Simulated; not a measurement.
**HfCo3B2: one candidate structure**

Where does HfCo3B2 go from the start given, structure reported for this formula (P6/mmm, No. 191)?

Method: DFT r2SCAN, scalar-relativistic, plane waves, PAW.

1 further run of the same task is left out (it didn't finish).

### 1 The starting structure

The structure is hexagonal, space group P6/mmm (No. 191). Conventional cell: a = 4.840 Å, b = 4.840 Å, c = 3.036 Å, α = 90.00°, β = 90.00°, γ = 120.00°. Around Hf (site symmetry 6/mmm) lie 6 B at 2.79 Å and 12 Co at 2.86 Å and 2 Hf at 3.04 Å. Co (site symmetry mmm) is surrounded by 4 B at 2.06 Å. Around B (site symmetry -6m2) lie 6 Co at 2.06 Å and 3 Hf at 2.79 Å.

As a file:

```cif
data_structure
_symmetry_space_group_name_H-M 'P6/mmm'
_symmetry_Int_Tables_number 191
_cell_length_a 4.8400
_cell_length_b 4.8400
_cell_length_c 3.0360
_cell_angle_alpha 90.000
_cell_angle_beta 90.000
_cell_angle_gamma 120.000
_cell_volume 61.59
loop_
_atom_site_label
_atom_site_type_symbol
_atom_site_symmetry_multiplicity
_atom_site_Wyckoff_symbol
_atom_site_fract_x
_atom_site_fract_y
_atom_site_fract_z
_atom_site_occupancy
Hf1 Hf 1 a 0.00000 0.00000 0.00000 1
Co1 Co 3 g 0.50000 0.00000 0.50000 1
B1 B 2 c 0.33333 0.66667 0.00000 1
```

### 2 Quick check of gap, pressure and forces

Input file input.yaml:

```yaml
crystal:
  lattice:
    - [4.8399987207, 0.0, 0.0]
    - [-2.4199993604, 4.1915618464, 0.0]
    - [0.0, 0.0, 3.036]
  atoms:
    - { symbol: Hf, position: [0.0, 0.0, 0.0] }
    - { symbol: Co, position: [0.5, 0.0, 0.5], spin: 3.0 }
    - { symbol: Co, position: [0.5, 0.5, 0.5], spin: 3.0 }
    - { symbol: Co, position: [0.0, 0.5, 0.5], spin: 3.0 }
    - { symbol: B, position: [0.3333333333, 0.6666666667, 0.0] }
    - { symbol: B, position: [0.6666666667, 0.3333333333, 0.0] }
basis:
  ecutwfc: 500
kpoints:
  mp_grid: { grid: [6, 6, 6] }
hamiltonian:
  xc: r2scan
scf:
  occupations: { method: gaussian, width: 0.1 }
  lower_state_search: "off"
output:
  forces: true
  stress: true
  eigenvalues: true
  populations: true
magnetization:
  spin_polarized: true
```

Started as:

```sh
dft run input.yaml --threads 1 --pin off --max-ram 2560MiB --backend cpu --events-out ev --progress --plain --runs-dir out
```

The program printed, shortened:

```text
Warning: RAYON_NUM_THREADS=1 ignored (pool sized by the plan → 1); use --threads N
[...]
Pseudopotentials: kind: paw
Pseudopotential: Hf, paw, valence charge 26, recommended cutoff 500 eV (meta_gga), Hf.paw
Pseudopotential: Co, paw, valence charge 17, recommended cutoff 500 eV (meta_gga), Co.paw
Pseudopotential: B, paw, valence charge 3, recommended cutoff 500 eV (meta_gga), B.paw
Functional definition: r2SCAN
[...]
Crystal: 6 atoms, lattice volume = 61.592 Å³
Basis set: ecut = 500 eV, 1553 PW (Γ), exchange–correlation on 144×144×96 points (64 copies of the dense FFT grid, shifted against one another)
Bands: 56, of which v1, the nominal top of the filled ones, is band 42 counted from 1 (41 counted from 0)
Symmetry: 24 space group operations
Space group: P6/mmm (ITA 191), of the structure as read, at distance tolerance 3.9e-5 Å
[...]
WARN: the starting moments were not kept: the SCF closed with an absolute magnetisation of 1.1e-4 μB, where they sum to 9 μB in size (3 sites). That is at most 0.1 of that sum. Measured as dr2_m measures the in/out step, that magnetisation stands 7.3e-9 eV from none, at or under the [...]
--- Forces (eV/Å), atoms counted from 1 ---
  atom   1  Hf     0.00000000     0.00000000     0.00000000
  atom   2  Co     0.00000000     0.00000000     0.00000000
  atom   3  Co     0.00000000    -0.00000000     0.00000000
  atom   4  Co    -0.00000000     0.00000000     0.00000000
  atom   5  B      0.00000000     0.00000000     0.00000000
  atom   6  B     -0.00000000    -0.00000000     0.00000000
[...]
--- Stress (GPa, compression-positive) ---
       -6.968803       0.000000       0.000000
        0.000000      -6.968803       0.000000
        0.000000       0.000000      -4.662124
  P = ⅓ Tr σ = -6.1999 GPa (-61.999 kbar)
--- Band table (eV; the first three rows and the last of 56) ---
[...]
--- Löwdin populations: 6 sites ---
  site symbol       q [e]    m [muB]
     0     Hf     25.5506    -0.0000
     1     Co     16.4390     0.0000
     2     Co     16.4390     0.0000
     3     Co     16.4390     0.0000
     4      B      3.8270     0.0000
     5      B      3.8270     0.0000
  spilling = 0.005764 (of n_electrons = 83.000000)
```

Wall time 1.7 min (1 thread of Arm Neoverse V2, shared host); peak memory 0.62 GiB.

Site by site:

```tsv
atom	Löwdin electrons
Hf1	25.55
Co2	16.44
Co3	16.44
Co4	16.44
B5	3.83
B6	3.83
```

The Löwdin counts miss 0.48 of the 83 electrons, which the atomic orbitals do not span, so they are no charges.

The probe gives pressure -6.2 GPa, largest force 0.00 eV/Å, gap on this mesh none (metal). Stress or forces are large, so a loose relaxation on a coarse mesh comes first.

(Part 1 of 3 ends here.)
